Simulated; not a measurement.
# Ga2O3 (Ga2O3 at 52 GPa): checks on the settings of a gradient run, part 4 of 4

Aim: follow the field gradients at the nuclei of Ga2O3 (Ga2O3 at 52 GPa) through further changes. The cell is a COD entry (perhaps calculated rather than measured) (listed for 52.0 GPa). Its positions were relaxed in an earlier run. Planned: a check of ecutwfc; a check of dispersion with chi_scale; a check of dr2_threshold with symmetry; a check of xc with ecutwfc.

DFT, PBE, plane-wave PAW, default files, scalar-relativistic, as far as a step names no other. The steps go on from the part before.

### Step 5. Trying other settings (hamiltonian.xc = pbesol, basis.ecutwfc = 550 eV)

File input.yaml:

```yaml
crystal:
  lattice:
    - [6.942, 0.0, 0.0]
    - [0.0, 4.732, 0.0]
    - [0.0, 0.0, 4.855]
  atoms:
    - { symbol: Ga, position: [0.1172431422, 0.7540731967, 0.0347316265] }
    - { symbol: Ga, position: [0.6172431422, 0.7459268033, 0.9652683735] }
    - { symbol: Ga, position: [0.8827568578, 0.7540731967, 0.4652683735] }
    - { symbol: Ga, position: [0.3827568578, 0.7459268033, 0.5347316265] }
    - { symbol: Ga, position: [0.8827568578, 0.2459268033, 0.9652683735] }
    - { symbol: Ga, position: [0.3827568578, 0.2540731967, 0.0347316265] }
    - { symbol: Ga, position: [0.1172431422, 0.2459268033, 0.5347316265] }
    - { symbol: Ga, position: [0.6172431422, 0.2540731967, 0.4652683735] }
    - { symbol: O, position: [0.8472982105, 0.6081997762, 0.1033779228] }
    - { symbol: O, position: [0.3472982105, 0.8918002238, 0.8966220772] }
    - { symbol: O, position: [0.1527017895, 0.6081997762, 0.3966220772] }
    - { symbol: O, position: [0.6527017895, 0.8918002238, 0.6033779228] }
    - { symbol: O, position: [0.1527017895, 0.3918002238, 0.8966220772] }
    - { symbol: O, position: [0.6527017895, 0.1081997762, 0.1033779228] }
    - { symbol: O, position: [0.8472982105, 0.3918002238, 0.6033779228] }
    - { symbol: O, position: [0.3472982105, 0.1081997762, 0.3966220772] }
    - { symbol: O, position: [0.0, 0.0537551376, 0.25] }
    - { symbol: O, position: [0.5, 0.4462448624, 0.75] }
    - { symbol: O, position: [0.0, 0.9462448624, 0.75] }
    - { symbol: O, position: [0.5, 0.5537551376, 0.25] }
kpoints:
  mp_grid: { grid: [3, 5, 5] }
scf:
  occupations: { method: fermi_dirac, width: 0.02 }
hamiltonian:
  xc: pbesol
  pseudopotentials: { kind: paw }
output:
  forces: true
  stress: true
  populations: true
  efg:
    quadrupole_moments_barn: { Ga: 0.107, O: -0.02558 }
    contact_densities: true
  write_density: true
  write_potential: true
  elf: true
  volumetric_format: npy
basis:
  ecutwfc: "550 eV"
```

Command:

```
dft run input.yaml --threads 1 --pin off --max-ram 3072MiB --backend cpu --events-out ev --progress --plain --runs-dir out
```

Standard output:

```text
Warning: RAYON_NUM_THREADS=1 ignored (pool sized by the plan → 1); use --threads N
Engine: dft, aarch64-unknown-linux-gnu
Pseudopotentials: kind: paw
Pseudopotential: Ga, paw, valence charge 13, recommended cutoff 420 eV (normal), Ga.paw
Pseudopotential: O, paw, valence charge 6, recommended cutoff 420 eV (normal), O.paw
Functional definition: PBEsol
  exchange = pbesol_x
  correlation = pbesol_c
Crystal: 20 atoms, lattice volume = 159.485 Å³
Basis set: ecut = 550 eV, 4667 PW (Γ), exchange–correlation on 108×80×80 points (8 copies of the dense FFT grid, shifted against one another)
Bands: 108, of which v1, the nominal top of the filled ones, is band 88 counted from 1 (87 counted from 0)
Symmetry: 8 space group operations
Space group: Pbcn (ITA 60), of the structure as read, at distance tolerance 5.4e-5 Å
k-points: 18 of 75
Non-local potential: Ga, projectors of the file, l = 0: 2, l = 1: 2, l = 2: 3, l = 3: 1
Non-local potential: O, projectors of the file, l = 0: 2, l = 1: 2, l = 2: 1
PAW form: soft (Blöchl's): semilocal exchange-correlation on the pseudo side does not see the compensation charge
PAW frozen core: Ga, regenerated for the run's functional, and the local potential with it (the file was generated under x = pbe(κ = 0.804, μ = 0.2195149727645171), c = pbe(β = 0.06672455060314922))
PAW frozen core: O, regenerated for the run's functional, and the local potential with it (the file was generated under x = pbe(κ = 0.804, μ = 0.2195149727645171), c = pbe(β = 0.06672455060314922))
PAW one-centre angular grid: Ga, 590 points (default); XC on 64 Gauss nodes
PAW one-centre angular grid: O, 110 points (default); XC on 64 Gauss nodes
Initial density: superposition of atomic densities (neutral atoms: chi_scale 0, normalization atom), corrected by the library's trained network
Initial wavefunctions: pseudopotential atomic-orbital guess
Functional: x = pbesol(κ = 0.804, μ = 0.12345679012345678), c = pbesol(β = 0.046)
SCF iter   1: F=—  HF=-36678.442543 eV  |F-HF|=—  |Δ(HF+E_count)|=         —  Δρ=1.89e-2  dr2=4.08e-1  ethr=1.77e-3  ⟨swp⟩=5.8  Hψ=7538  notcnv=0  defer=42
preconditioner: auto → Resta (q_TF=auto, 2.773 Å⁻¹)  ε∞=5.0  [insulator: Δε(μ)=4.115 eV  Ē_g=19.410 eV  σ=0.020 eV  W_gap=1.00  n_scr=54 (ndim 8)  ℏωp=39.0 eV  f_vac=0.000  D(μ)=0.00/eV (n_scr^D=0)  ε∞_Penn≈5.0]
SCF iter   2: F=—  HF=-36678.314181 eV  |F-HF|=—  |Δ(HF+E_count)|=   1.28e-1  Δρ=3.24e-3  dr2=1.15e-2  ethr=2.32e-4  ⟨swp⟩=2.0  Hψ=2880  notcnv=0  defer=232
SCF iter   3: F=—  HF=-36678.312394 eV  |F-HF|=—  |Δ(HF+E_count)|=   1.79e-3  Δρ=1.36e-3  dr2=1.40e-3  ethr=6.55e-6  ⟨swp⟩=2.9  Hψ=3363  notcnv=0  defer=232
SCF iter   4: F=—  HF=-36678.312636 eV  |F-HF|=—  |Δ(HF+E_count)|=   2.43e-4  Δρ=4.18e-4  dr2=1.44e-4  ethr=7.93e-7  ⟨swp⟩=2.1  Hψ=2874  notcnv=0  defer=232
SCF iter   5: F=—  HF=-36678.312486 eV  |F-HF|=—  |Δ(HF+E_count)|=   1.50e-4  Δρ=1.02e-4  dr2=9.93e-6  ethr=8.17e-8  ⟨swp⟩=2.0  Hψ=3204  notcnv=0  defer=232
SCF iter   6: F=—  HF=-36678.312582 eV  |F-HF|=—  |Δ(HF+E_count)|=   9.56e-5  Δρ=2.03e-5  dr2=4.38e-7  ethr=5.64e-9  ⟨swp⟩=2.0  Hψ=3294  notcnv=0  defer=232
SCF iter   7: F=-36678.312582 eV  HF=-36678.312582 eV  |F-HF|=6.47e-8  |Δ(HF+E_count)|=   5.92e-8  Δρ=9.15e-6  dr2=9.11e-8  ethr=5.68e-11  ⟨swp⟩=15.4  Hψ=14958  notcnv=0
SCF 1 converged in 7 iterations: F = -36678.312582 eV  dr2 = 9.11e-8
SCF converged after 7 iterations
Free energy (F): -36678.312582 eV
Harris-Foulkes:  -36678.312582 eV  (|F-HF|=6.47e-8)
Internal energy: -36678.312582 eV  (E = F + TS)
E sigma→0 (E₀):  -36678.312582 eV
Fermi energy:    14.642802 eV
--- Per-component energies (eV) ---
  E_band       = 552.277581
  E_kinetic    = 3110.671708
  E_local      = -15042.210167  (includes V_loc(G=0)·N_el)
  E_nonlocal   = 4078.058942
  E_hartree    = 6939.649028
  E_xc         = -1435.519237
  E_vxc        = -1608.102462  (∫ρ·V_xc dr)
  E_paw        = -17515.389102  (= ΣΔE_a)
  E_vpaw       = -3865.450445  (= ΣTr[D̂ρ^β])
  E_aug_tail   = 0.007606  (compensation charges beyond the density's cutoff)
  E_ewald      = -16820.908636
  E_core_change = 7.327277  (= ΣΔE_core)
  E_smearing   = -0.000000  (= −TS)
  E_closure    = 0.000000  (closes the sum)
  Σ components = -36678.312582   (vs F -36678.312582, Δ=0.00e0)
--- Forces (eV/Å), atoms counted from 1 ---
  atom   1  Ga    -0.02194941    -0.01050354    -0.01045293
  atom   2  Ga    -0.02194941     0.01050354     0.01045293
  atom   3  Ga     0.02194941    -0.01050354     0.01045293
  atom   4  Ga     0.02194941     0.01050354    -0.01045293
  atom   5  Ga     0.02194941     0.01050354     0.01045293
  atom   6  Ga     0.02194941    -0.01050354    -0.01045293
  atom   7  Ga    -0.02194941     0.01050354    -0.01045293
  atom   8  Ga    -0.02194941    -0.01050354     0.01045293
  atom   9  O      0.01703803     0.00732581     0.00553073
  atom  10  O      0.01703803    -0.00732581    -0.00553073
  atom  11  O     -0.01703803     0.00732581    -0.00553073
  atom  12  O     -0.01703803    -0.00732581     0.00553073
  atom  13  O     -0.01703803    -0.00732581    -0.00553073
  atom  14  O     -0.01703803     0.00732581     0.00553073
  atom  15  O      0.01703803    -0.00732581     0.00553073
  atom  16  O      0.01703803     0.00732581    -0.00553073
  atom  17  O     -0.00000000    -0.03826400     0.00000000
  atom  18  O      0.00000000     0.03826400     0.00000000
  atom  19  O      0.00000000     0.03826400    -0.00000000
  atom  20  O      0.00000000    -0.03826400    -0.00000000
  max |Σ_I F_I| component: 6.94e-18 eV/Å
--- Stress (GPa, compression-positive) ---
       53.813215      -0.000000      -0.000000
       -0.000000      54.964269       0.000000
       -0.000000       0.000000      54.813886
  P = ⅓ Tr σ = 54.5305 GPa (545.305 kbar)
--- PAW observables at the nuclei: V_zz in 10²¹ V/m², potentials from the cell's mean, atoms counted from 1 ---
  atom   1  Ga V_zz =    +4.068876   η = 0.7278   by run symmetry: allowed   C_q = +10.5272 MHz
            electrostatic potential = -4138.878025 V   contact ρ = 187012.958457 e/Å³
  atom   2  Ga V_zz =    +4.068876   η = 0.7278   by run symmetry: allowed   C_q = +10.5272 MHz
            electrostatic potential = -4138.878025 V   contact ρ = 187012.958457 e/Å³
  atom   3  Ga V_zz =    +4.068876   η = 0.7278   by run symmetry: allowed   C_q = +10.5272 MHz
            electrostatic potential = -4138.878025 V   contact ρ = 187012.958457 e/Å³
  atom   4  Ga V_zz =    +4.068876   η = 0.7278   by run symmetry: allowed   C_q = +10.5272 MHz
            electrostatic potential = -4138.878025 V   contact ρ = 187012.958457 e/Å³
  atom   5  Ga V_zz =    +4.068876   η = 0.7278   by run symmetry: allowed   C_q = +10.5272 MHz
            electrostatic potential = -4138.878025 V   contact ρ = 187012.958457 e/Å³
  atom   6  Ga V_zz =    +4.068876   η = 0.7278   by run symmetry: allowed   C_q = +10.5272 MHz
            electrostatic potential = -4138.878025 V   contact ρ = 187012.958457 e/Å³
  atom   7  Ga V_zz =    +4.068876   η = 0.7278   by run symmetry: allowed   C_q = +10.5272 MHz
            electrostatic potential = -4138.878025 V   contact ρ = 187012.958457 e/Å³
  atom   8  Ga V_zz =    +4.068876   η = 0.7278   by run symmetry: allowed   C_q = +10.5272 MHz
            electrostatic potential = -4138.878025 V   contact ρ = 187012.958457 e/Å³
  atom   9  O  V_zz =    -4.941778   η = 0.2402   by run symmetry: allowed   C_q = +3.0566 MHz
            electrostatic potential = -629.950690 V   contact ρ = 2142.367979 e/Å³
  atom  10  O  V_zz =    -4.941778   η = 0.2402   by run symmetry: allowed   C_q = +3.0566 MHz
            electrostatic potential = -629.950690 V   contact ρ = 2142.367979 e/Å³
  atom  11  O  V_zz =    -4.941778   η = 0.2402   by run symmetry: allowed   C_q = +3.0566 MHz
            electrostatic potential = -629.950690 V   contact ρ = 2142.367979 e/Å³
  atom  12  O  V_zz =    -4.941778   η = 0.2402   by run symmetry: allowed   C_q = +3.0566 MHz
            electrostatic potential = -629.950690 V   contact ρ = 2142.367979 e/Å³
  atom  13  O  V_zz =    -4.941778   η = 0.2402   by run symmetry: allowed   C_q = +3.0566 MHz
            electrostatic potential = -629.950690 V   contact ρ = 2142.367979 e/Å³
  atom  14  O  V_zz =    -4.941778   η = 0.2402   by run symmetry: allowed   C_q = +3.0566 MHz
            electrostatic potential = -629.950690 V   contact ρ = 2142.367979 e/Å³
  atom  15  O  V_zz =    -4.941778   η = 0.2402   by run symmetry: allowed   C_q = +3.0566 MHz
            electrostatic potential = -629.950690 V   contact ρ = 2142.367979 e/Å³
  atom  16  O  V_zz =    -4.941778   η = 0.2402   by run symmetry: allowed   C_q = +3.0566 MHz
            electrostatic potential = -629.950690 V   contact ρ = 2142.367979 e/Å³
  atom  17  O  V_zz =    -2.399451   η = 0.1472   by run symmetry: allowed   C_q = +1.4841 MHz
            electrostatic potential = -630.307417 V   contact ρ = 2142.460775 e/Å³
  atom  18  O  V_zz =    -2.399451   η = 0.1472   by run symmetry: allowed   C_q = +1.4841 MHz
            electrostatic potential = -630.307417 V   contact ρ = 2142.460775 e/Å³
  atom  19  O  V_zz =    -2.399451   η = 0.1472   by run symmetry: allowed   C_q = +1.4841 MHz
            electrostatic potential = -630.307417 V   contact ρ = 2142.460775 e/Å³
  atom  20  O  V_zz =    -2.399451   η = 0.1472   by run symmetry: allowed   C_q = +1.4841 MHz
            electrostatic potential = -630.307417 V   contact ρ = 2142.460775 e/Å³
--- Band table (eV; the first three rows and the last of 18) ---
  k-point 0: bands = ["-8.1178", "-6.8299", "-6.0603", "-5.7178", "-5.5780", "-5.5154", "-5.4024", "-5.3738", "-5.0781", "-5.0288", "-4.9929", "-4.9839", "-0.3591", "-0.3583", "-0.3501", "-0.2490", "-0.2009", "-0.1991", "-0.1806", "-0.1803", "-0.1623", "-0.0743", "-0.0697", "-0.0618", "-0.0392", "-0.0378", "-0.0161", "0.0489", "0.0675", "0.0795", "0.1553", "0.1962", "0.1978", "0.2495", "0.2546", "0.2737", "0.2804", "0.2873", "0.3092", "0.3737", "0.3862", "0.3892", "0.4003", "0.4103", "0.4195", "0.6843", "0.7580", "0.8180", "0.8680", "1.3124", "1.5331", "1.5614", "4.5396", "4.8273", "5.3717", "5.5746", "6.1843", "6.3719", "6.4202", "7.1803", "7.1917", "7.4374", "7.5572", "7.7961", "7.8708", "8.0601", "8.1580", "9.1581", "9.2441", "9.4964", "9.8375", "10.1878", "10.3042", "10.5205", "10.7272", "11.1043", "11.4693", "11.6632", "11.8555", "11.8854", "11.9927", "12.0881", "12.1999", "12.2476", "12.2654", "12.2770", "12.3197", "12.3451", "16.7442", "20.0157", "20.1457", "20.6122", "20.6184", "21.1798", "22.0219", "22.1305", "22.2998", "22.7345", "23.1192", "23.2575", "23.5532", "23.6272", "24.3218", "24.5197", "24.7081", "24.9460", "24.9741", "25.5512"]
  k-point 1: bands = ["-7.9589", "-6.6957", "-6.1449", "-5.9795", "-5.5637", "-5.4293", "-5.4263", "-5.3165", "-5.2761", "-5.0668", "-4.9890", "-4.9871", "-0.3575", "-0.3446", "-0.3389", "-0.2494", "-0.2164", "-0.1759", "-0.1637", "-0.1517", "-0.1171", "-0.0915", "-0.0835", "-0.0786", "-0.0252", "-0.0053", "0.0107", "0.0244", "0.0347", "0.1094", "0.1314", "0.1899", "0.1956", "0.2615", "0.2711", "0.2720", "0.2816", "0.2858", "0.3123", "0.3266", "0.3396", "0.3752", "0.3886", "0.4190", "0.4437", "0.6904", "0.7512", "0.7905", "0.9035", "1.3214", "1.4181", "1.5055", "4.7429", "5.1053", "5.2683", "5.7701", "5.8264", "6.4251", "6.7410", "6.9560", "7.0801", "7.0988", "7.7946", "8.1412", "8.2008", "8.2459", "8.7137", "8.9245", "9.2924", "9.7986", "9.9951", "10.0668", "10.2748", "10.3594", "10.7828", "10.8624", "10.9632", "11.3249", "11.5035", "11.6687", "11.9059", "11.9816", "12.0233", "12.2576", "12.2756", "12.3205", "12.3314", "12.4503", "17.4917", "19.9673", "20.2373", "20.3830", "20.6524", "21.3605", "21.4442", "21.8092", "22.9705", "23.2340", "23.2722", "23.3062", "23.4231", "23.4582", "24.0993", "24.3619", "24.7960", "25.0877", "25.1757", "25.1825"]
  k-point 2: bands = ["-7.5068", "-6.8454", "-6.3206", "-5.8014", "-5.7722", "-5.5403", "-5.4945", "-5.4571", "-5.2050", "-5.0780", "-5.0392", "-5.0092", "-0.3313", "-0.3138", "-0.2728", "-0.2452", "-0.2213", "-0.2066", "-0.2064", "-0.1654", "-0.0990", "-0.0658", "-0.0547", "-0.0209", "-0.0095", "0.0034", "0.0045", "0.0172", "0.0711", "0.0887", "0.1086", "0.1512", "0.2266", "0.2341", "0.2384", "0.2735", "0.2780", "0.2781", "0.2817", "0.2919", "0.3892", "0.3958", "0.4233", "0.4467", "0.5367", "0.5518", "0.6001", "0.7927", "1.0291", "1.3067", "1.3078", "1.3233", "5.0421", "5.2258", "5.2728", "5.7184", "5.9272", "6.3806", "6.9270", "7.2324", "7.3725", "7.6702", "7.8783", "8.3107", "8.3277", "8.4805", "8.7582", "9.0969", "9.2030", "9.5009", "9.7126", "9.7514", "10.0874", "10.2525", "10.8547", "10.9389", "10.9588", "11.2951", "11.3249", "11.3895", "11.4677", "11.6090", "11.9306", "12.0389", "12.1073", "12.2628", "12.4645", "12.4950", "18.9363", "19.5371", "20.0249", "20.2906", "20.6792", "20.8499", "21.6437", "21.8257", "23.1979", "23.4161", "23.5337", "23.6006", "23.8363", "23.8819", "24.1037", "24.4493", "24.5324", "24.5901", "24.7676", "25.0138"]
  k-point 17: bands = ["-6.8036", "-6.4137", "-6.3426", "-6.3081", "-5.7955", "-5.7710", "-5.7383", "-5.5031", "-5.2673", "-5.1803", "-5.1270", "-5.0330", "-0.2875", "-0.2761", "-0.2416", "-0.1926", "-0.1893", "-0.1841", "-0.1641", "-0.1432", "-0.1231", "-0.0955", "-0.0887", "-0.0626", "-0.0352", "-0.0262", "-0.0128", "-0.0008", "0.0751", "0.0802", "0.1030", "0.1247", "0.2123", "0.2191", "0.2436", "0.2475", "0.2757", "0.2955", "0.3018", "0.3153", "0.3447", "0.3531", "0.3665", "0.3918", "0.4184", "0.4337", "0.4770", "0.4841", "1.1294", "1.1438", "1.2323", "1.2774", "5.4265", "5.5713", "5.7675", "5.8511", "6.5400", "6.7586", "6.7596", "7.2915", "7.6787", "7.9222", "8.1154", "8.2518", "8.2838", "8.5865", "8.7720", "9.0026", "9.4869", "9.5253", "9.6904", "9.9277", "10.2072", "10.3498", "10.4985", "10.5545", "10.7458", "11.0196", "11.0932", "11.2656", "11.4936", "11.6595", "11.7375", "11.8438", "12.0432", "12.2356", "12.3367", "12.4162", "20.1466", "20.2839", "20.4155", "20.6134", "20.7391", "20.8525", "21.1894", "21.3475", "21.8416", "21.8994", "22.3811", "22.4196", "23.3536", "23.6600", "24.0861", "24.1164", "25.3371", "25.4902", "25.6595", "25.8590"]
--- Löwdin populations: 20 sites ---
  site symbol       q [e]
     0     Ga     11.9854
     1     Ga     11.9854
     2     Ga     11.9854
     3     Ga     11.9854
     4     Ga     11.9854
     5     Ga     11.9854
     6     Ga     11.9854
     7     Ga     11.9854
     8      O      6.6268
     9      O      6.6268
    10      O      6.6268
    11      O      6.6268
    12      O      6.6268
    13      O      6.6268
    14      O      6.6268
    15      O      6.6268
    16      O      6.6303
    17      O      6.6303
    18      O      6.6303
    19      O      6.6303
  spilling = 0.003303 (of n_electrons = 176.000000)
```

It took 46 s on 1 thread of Arm Neoverse V2, shared host; peak memory 0.69 GiB.

The run ends with gap on the mesh 4.25 eV, largest force 0.038 eV/Å, pressure 54.5 GPa.

What changed since step 1 (V_zz in 10²¹ V/m²):

```tsv
site	atoms	V_zz, PBE relaxed	V_zz, new settings	η, PBE relaxed	η, new settings
Ga	1, 2, 3, …	4.10	4.07	0.72	0.73
O9	9, 10, 11, …	-4.99	-4.94	0.24	0.24
O17	17, 18, 19, …	-2.45	-2.40	0.14	0.15
```

The sizes of the gradients above 0.15 moved by 1.0 % in the median, 1.9 % at the site that moves most (small gradients counted from 0.15; O17, -2.447 to -2.399).

### Step 6. Results

The summary covers parts 1 to 4.

| quantity | value |
| --- | --- |
| state (step 1) | gap on the mesh 4.33 eV, largest force 0.019 eV/Å, pressure 65.3 GPa |
| V_zz by site, step 1 (10²¹ V/m²) | Ga 4.10, O9 -4.99, O17 -2.45 |
| largest C_Q in size, step 1 | 10.6 MHz, ⁷¹Ga at Ga |
| step 2 (basis.ecutwfc = 600 eV) against step 1 | 0.2 % in the median, 0.3 % at the site that moves most (small gradients counted from 0.15; O9, -4.991 to -5.006) |
| step 3 (hamiltonian.dispersion = d3bjatm, scf.initial_density.chi_scale = 0.3) against step 1 | less than 0.1 % at any site |
| step 4 (scf.convergence.dr2_threshold = 1e-08, crystal.symmetry = detect: false) against step 1 | less than 0.1 % at any site |
| step 5 (hamiltonian.xc = pbesol, basis.ecutwfc = 550 eV) against step 1 | 1.0 % in the median, 1.9 % at the site that moves most (small gradients counted from 0.15; O17, -2.447 to -2.399) |

What this shows: Site O9 (4 Ga at 1.85–2.02 Å; also 4 Ga at 2.91–3.29 Å) carries the largest gradient. At this cell the PBE pressure is 65 GPa, so with PBE the cell would grow if it were relaxed.

These are semilocal Kohn-Sham gaps, which aren't the measured quantity. Such gaps usually fall short of the measured ones.
